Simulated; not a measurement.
# AlAs+ (quartet): one geometry, many settings at distance Al1–As2 = 2.041 Å

Aim: run AlAs+ (quartet) at one geometry under a spread of methods and options, and see what each costs and gives.

Computed with an electronic-structure code, Gaussian basis. Level: the settings change from run to run.

16 further runs of the same task are left out: 2 for a known fault of the program, 13 that didn't finish, 1 set aside as unsound or not needed.

### Step 1. What is computed

The geometry derives from a PBE0/def2-TZVP stationary point (not a proven minimum). One bond is set to the value named and the two fragments are kept rigid. No spin-orbit coupling is included. The filled d shell of As may be among the frozen orbitals whatever the setting's name suggests; the logs give the count.

2 atoms, charge 1, spin multiplicity 4.

Atoms are counted from 1 here; the program's logs count them from 0.

Bond lengths: Al1–As2 2.041 Å.

### Step 2. CCSD(T) on UHF/STO-3G

The input, in.yaml:

```yaml
crystal:
  periodic: [false, false, false]
  atoms:
    - {symbol: Al, position_ang: [0.000000, 0.000000, 0.000000]}
    - {symbol: As, position_ang: [0.000000, 0.000000, 2.041000]}
basis:
  gaussian: {orbitals: STO-3G}
total_charge: 1
magnetization: {spin_polarized: true, initial_magnetization: 3}
correlation: {method: ccsd_t, electrons: outside_noble_gas}
scf: {lower_state_search: light}
```

The run is started by

```console
> dft run in.yaml --threads 1 --pin off --events-out ev --progress --plain --max-ram 2393MiB
```

Output, cut to the lines that bear on the results:

```text
Functional definition: HF
  name "HF"
  cite "Fock, Z. Phys. 61, 126 (1930) doi:10.1007/BF01340294"
  parent pbe
[...]
264 factors; integrals over basis functions are off by at most 2.7e-5 eV
[...]
mean field -66616.12137409 eV, -2448.0973064691 hartree, gradient 8.6e-7 eV, S^2 3.766206; 1 other end points of the search recorded, 0 dependent functions left out
determinant -66616.12137409 eV, -2448.0973064691 hartree, with singles and doubles -66617.21302250 eV, -2448.1374238080 hartree
determinant -66613.33277019 eV, -2447.9948271659 hartree, with singles and doubles -66614.38730660 eV, -2448.0335806642 hartree
19 core orbitals not correlated: weight in the atoms' cores, before any rotation towards them, 0.995 or more for the frozen orbitals, at most 0.001 for the correlated occupied ones
reference -66616.12137409 eV, -2448.0973064691 hartree; 5, 2 occupied and 3, 6 virtual orbitals, 264 factors
second order -0.66334234 eV of doubles, -0.00000000 eV of singles
cycle   1  -1.09121888 eV  change    4.3e-4 eV  update   5.1e-4
[...]
cycle   7  -1.09079896 eV  change   -2.2e-6 eV  update   7.8e-7
perturbative correction -0.02890881 eV, -0.0010623792 hartree
Total energy: -66617.24108187 eV, -2448.1384549708 hartree
```

It took 0.33 s on 1 thread of Arm Neoverse V2, shared host.

From the report: ⟨S²⟩ of the determinant 3.766 (pure quartet: 3.75); correlation -1.1197 eV; T1 0.028; largest double amplitude 0.09.

### Step 3. NEVPT2(3,5)/cc-pVDZ

The input, in.yaml:

```yaml
crystal:
  periodic: [false, false, false]
  atoms:
    - {symbol: Al, position_ang: [0.000000, 0.000000, 0.000000]}
    - {symbol: As, position_ang: [0.000000, 0.000000, 2.041000]}
basis:
  gaussian: {orbitals: cc-pVDZ}
total_charge: 1
magnetization: {spin_polarized: false, initial_magnetization: 3}
correlation: {method: sc_nevpt2, electrons: outside_noble_gas, active_space: {window: {electrons: 3, orbitals: 5}}}
```

Same command.

Output:

```text
Functional definition: HF
  name "HF"
  cite "Fock, Z. Phys. 61, 126 (1930) doi:10.1007/BF01340294"
  parent pbe
  exchange = exact_x
  correlation = 0
511 factors; integrals over basis functions are off by at most 8.8e-4 eV
mean field evaluation 1: about -67368.7791 eV, gradient 7.9e0 eV
mean field evaluation 2: about -67368.7833 eV, gradient 7.9e0 eV
mean field evaluation 4: about -67369.1807 eV, gradient 1.3e0 eV
mean field evaluation 8: about -67369.2392 eV, gradient 9.4e-5 eV
mean field -67369.23918469 eV, -2475.7738755271 hartree, gradient 8.9e-6 eV, S^2 3.750000; 0 other end points of the search recorded, 0 dependent functions left out
reference -67369.23918469 eV, -2475.7738755271 hartree; 24, 21 occupied and 21, 24 virtual orbitals, 511 factors
state -67369.32530220 eV, -2475.7770402870 hartree
state -67369.32530220 eV, -2475.7770402870 hartree; corrected -67371.73260456 eV, -2475.8655070170 hartree
Total energy: -67371.73260456 eV, -2475.8655070170 hartree
```

It took 3.4 s on 1 thread of Arm Neoverse V2, shared host.

From the report: 3 determinants; active occupations 1.00, 1.00, 1.00, 0.00, 0.00.

### Step 4. BCCD(T) on ROHF/6-31G

The input, in.yaml:

```yaml
crystal:
  periodic: [false, false, false]
  atoms:
    - {symbol: Al, position_ang: [0.000000, 0.000000, 0.000000]}
    - {symbol: As, position_ang: [0.000000, 0.000000, 2.041000]}
basis:
  gaussian: {orbitals: 6-31G}
total_charge: 1
magnetization: {spin_polarized: false, initial_magnetization: 3}
correlation: {method: bccd_t, electrons: outside_noble_gas}
output: {forces: true}
```

Launched as before.

Output, cut to the lines that bear on the results:

```text
Functional definition: HF
  name "HF"
  cite "Fock, Z. Phys. 61, 126 (1930) doi:10.1007/BF01340294"
  parent pbe
[...]
388 factors; integrals over basis functions are off by at most 2.8e-4 eV
[...]
mean field -67359.57407911 eV, -2475.4186894481 hartree, gradient 3.2e-6 eV, S^2 3.750000; 2 other end points of the search recorded, 0 dependent functions left out
determinant -67359.57407911 eV, -2475.4186894481 hartree, with singles and doubles -67361.29282192 eV, -2475.4818520812 hartree
determinant -67357.49184778 eV, -2475.3421688581 hartree, with singles and doubles -67359.11991235 eV, -2475.4019991275 hartree
determinant -67356.07980821 eV, -2475.2902773609 hartree, with singles and doubles -67357.79191236 eV, -2475.3531960281 hartree
19 core orbitals not correlated: weight in the atoms' cores, before any rotation towards them, 0.999 or more for the frozen orbitals, at most 0.000 for the correlated occupied ones
reference -67359.57407911 eV, -2475.4186894481 hartree; 5, 2 occupied and 18, 21 virtual orbitals, 388 factors
second order -1.21580971 eV of doubles, -0.05636611 eV of singles
cycle   1  -1.73957649 eV  change   -1.6e-1 eV  update   2.8e-2
[...]
cycle  12  -1.74569183 eV  change   -1.0e-8 eV  update   5.5e-7
perturbative correction -0.05415296 eV, -0.0019900845 hartree
[...]
Total energy: -67361.37392390 eV, -2475.4848325240 hartree
Atom 0 at     0.000000     0.000000     0.000000 Å, force    -0.000000     0.000000    -9.589916 eV/Å
Atom 1 at     0.000000     0.000000     2.041000 Å, force     0.000000    -0.000000     9.589916 eV/Å
Dipole moment:     0.000000    -0.000000    -0.776018 e Å
```

Wall time 1.8 s (1 thread of Arm Neoverse V2, shared host).

From the report: correlation -1.7998 eV; largest double amplitude 0.07.

### Step 5. CCSDT/cc-pVDZ

The input, in.yaml:

```yaml
crystal:
  periodic: [false, false, false]
  atoms:
    - {symbol: Al, position_ang: [0.000000, 0.000000, 0.000000]}
    - {symbol: As, position_ang: [0.000000, 0.000000, 2.041000]}
basis:
  gaussian: {orbitals: cc-pVDZ}
total_charge: 1
magnetization: {spin_polarized: true, initial_magnetization: 3}
hamiltonian: {xc: {name: r2SCAN}}
correlation: {method: ccsdt, electrons: outside_noble_gas}
```

Launched as before.

Output, cut to the lines that bear on the results:

```text
Functional definition: r2SCAN
  name "r2SCAN"
  cite "Furness, Kaplan, Ning, Perdew & Sun, J. Phys. Chem. Lett. 11, 8208 (2020) doi:10.1021/acs.jpclett.0c02405"
  cite "Furness, Kaplan, Ning, Perdew & Sun, J. Phys. Chem. Lett. 11, 9248 (2020) doi:10.1021/acs.jpclett.0c03077"
  parent r2scan
[...]
851 factors; integrals over basis functions are off by at most 1.5e-7 eV
[...]
mean field -67425.89499802 eV, -2477.8559382641 hartree, gradient 3.2e-6 eV, S^2 3.754233; 0 other end points of the search recorded, 0 dependent functions left out
19 core orbitals not correlated: weight in the atoms' cores, before any rotation towards them, 0.999 or more for the frozen orbitals, at most 0.000 for the correlated occupied ones
reference -67368.98735605 eV, -2475.7646209953 hartree; 5, 2 occupied and 21, 24 virtual orbitals, 851 factors
second order -2.51172836 eV of doubles, -0.10422131 eV of singles
cycle   1  -2.98453165 eV  change   -3.7e-1 eV  update   6.8e-2
[...]
cycle  16  -3.28131432 eV  change   -1.9e-8 eV  update   1.8e-7
Total energy: -67372.26867038 eV, -2475.8852070725 hartree
```

Run time: 4.2 s. Hardware: 1 thread of Arm Neoverse V2, shared host.

From the report: ⟨S²⟩ of the determinant 3.754 (pure quartet: 3.75); correlation -3.2813 eV; T1 0.019; largest double amplitude 0.07. The orbitals are Kohn-Sham ones, so correlation energy and T1 don't compare with those on Hartree-Fock orbitals.

### Step 6. CCSD on ROHF/cc-pVDZ

The input, in.yaml:

```yaml
crystal:
  periodic: [false, false, false]
  atoms:
    - {symbol: Al, position_ang: [0.000000, 0.000000, 0.000000]}
    - {symbol: As, position_ang: [0.000000, 0.000000, 2.041000]}
basis:
  gaussian: {orbitals: cc-pVDZ}
total_charge: 1
magnetization: {spin_polarized: false, initial_magnetization: 3}
correlation: {method: ccsd, electrons: all}
```

The command is unchanged.

Output, cut to the lines that bear on the results:

```text
Functional definition: HF
  name "HF"
  cite "Fock, Z. Phys. 61, 126 (1930) doi:10.1007/BF01340294"
  parent pbe
[...]
511 factors; integrals over basis functions are off by at most 8.8e-4 eV
[...]
mean field -67369.23918469 eV, -2475.7738755271 hartree, gradient 8.9e-6 eV, S^2 3.750000; 1 other end points of the search recorded, 0 dependent functions left out
determinant -67369.23918469 eV, -2475.7738755271 hartree, with singles and doubles -67373.15259145 eV, -2475.9176905728 hartree
determinant -67367.08543885 eV, -2475.6947268272 hartree, with singles and doubles -67370.86165537 eV, -2475.8335002248 hartree
reference -67369.23918469 eV, -2475.7738755271 hartree; 24, 21 occupied and 21, 24 virtual orbitals, 511 factors
second order -3.27982480 eV of doubles, -0.06762373 eV of singles
cycle   1  -3.91306213 eV  change    3.4e-4 eV  update   1.1e-3
[...]
cycle   6  -3.91350838 eV  change   -4.3e-5 eV  update   1.7e-5
Total energy: -67373.15269307 eV, -2475.9176943073 hartree
```

Wall time 4.5 s (1 thread of Arm Neoverse V2, shared host).

From the report: correlation -3.9135 eV; T1 0.015; largest double amplitude 0.05.

### Step 7. CCSDT on UHF/6-31G*

The input, in.yaml:

```yaml
crystal:
  periodic: [false, false, false]
  atoms:
    - {symbol: Al, position_ang: [0.000000, 0.000000, 0.000000]}
    - {symbol: As, position_ang: [0.000000, 0.000000, 2.041000]}
basis:
  gaussian: {orbitals: "6-31G*"}
total_charge: 1
magnetization: {spin_polarized: true, initial_magnetization: 3}
correlation: {method: ccsdt, electrons: outside_noble_gas}
```

Launched as before.

Output, cut to the lines that bear on the results:

```text
Functional definition: HF
  name "HF"
  cite "Fock, Z. Phys. 61, 126 (1930) doi:10.1007/BF01340294"
  parent pbe
[...]
816 factors; integrals over basis functions are off by at most 1.3e-7 eV
[...]
mean field -67361.82506856 eV, -2475.5014117847 hartree, gradient 2.1e-6 eV, S^2 3.762108; 2 other end points of the search recorded, 0 dependent functions left out
determinant -67361.82506856 eV, -2475.5014117847 hartree, with singles and doubles -67364.87876528 eV, -2475.6136330693 hartree
determinant -67359.68397678 eV, -2475.4227281132 hartree, with singles and doubles -67362.58231698 eV, -2475.5292401508 hartree
determinant -67358.36329143 eV, -2475.3741938215 hartree, with singles and doubles -67361.40252042 eV, -2475.4858834270 hartree
19 core orbitals not correlated: weight in the atoms' cores, before any rotation towards them, 1.000 or more for the frozen orbitals, at most 0.000 for the correlated occupied ones
reference -67361.82506856 eV, -2475.5014117847 hartree; 5, 2 occupied and 30, 33 virtual orbitals, 816 factors
second order -2.40891823 eV of doubles, -0.00000000 eV of singles
cycle   1  -2.82913952 eV  change   -4.2e-1 eV  update   7.4e-2
[...]
cycle  16  -3.19231089 eV  change   -2.4e-7 eV  update   2.1e-7
Total energy: -67365.01737945 eV, -2475.6187270459 hartree
```

It took 4.4 s on 1 thread of Arm Neoverse V2, shared host.

From the report: ⟨S²⟩ of the determinant 3.762 (pure quartet: 3.75); correlation -3.1923 eV; T1 0.037; largest double amplitude 0.07.

### Step 8. The runs in one table

Where basis and cores are those of an earlier FCI/cc-pVDZ run (-67372.4765 eV), and the state is the same kind, the miss against it is given.

```csv
level,correlated,functions,energy (eV),from FCI (meV),time
CCSD(T) on UHF/STO-3G,outside noble gas,27,-66617.2411,,0.33 s
"NEVPT2(3,5)/cc-pVDZ",outside noble gas,45,-67371.7326,743.9,3.4 s
BCCD(T) on ROHF/6-31G,outside noble gas,42,-67361.3739,,1.8 s
CCSDT/cc-pVDZ (on r2SCAN orbitals),outside noble gas,45,-67372.2687,207.8,4.2 s
CCSD on ROHF/cc-pVDZ,all,45,-67373.1527,,4.5 s
CCSDT on UHF/6-31G*,outside noble gas,54,-67365.0174,,4.4 s
```

### Step 9. Outcome

```
quantity                          value
    runs                              6
quickest  CCSD(T) on UHF/STO-3G, 0.33 s
 slowest    CCSD on ROHF/cc-pVDZ, 4.5 s
```

Total energies in different bases, with other cores or another treatment of relativity can't be set against each other. CCSD on ROHF/cc-pVDZ took 13 times as long as CCSD(T) on UHF/STO-3G; the jobs differ in more than the method. Among the correlated runs with a miss given, it spans +208 to +744 meV. Cores frozen from Kohn-Sham orbitals shift the total energy.
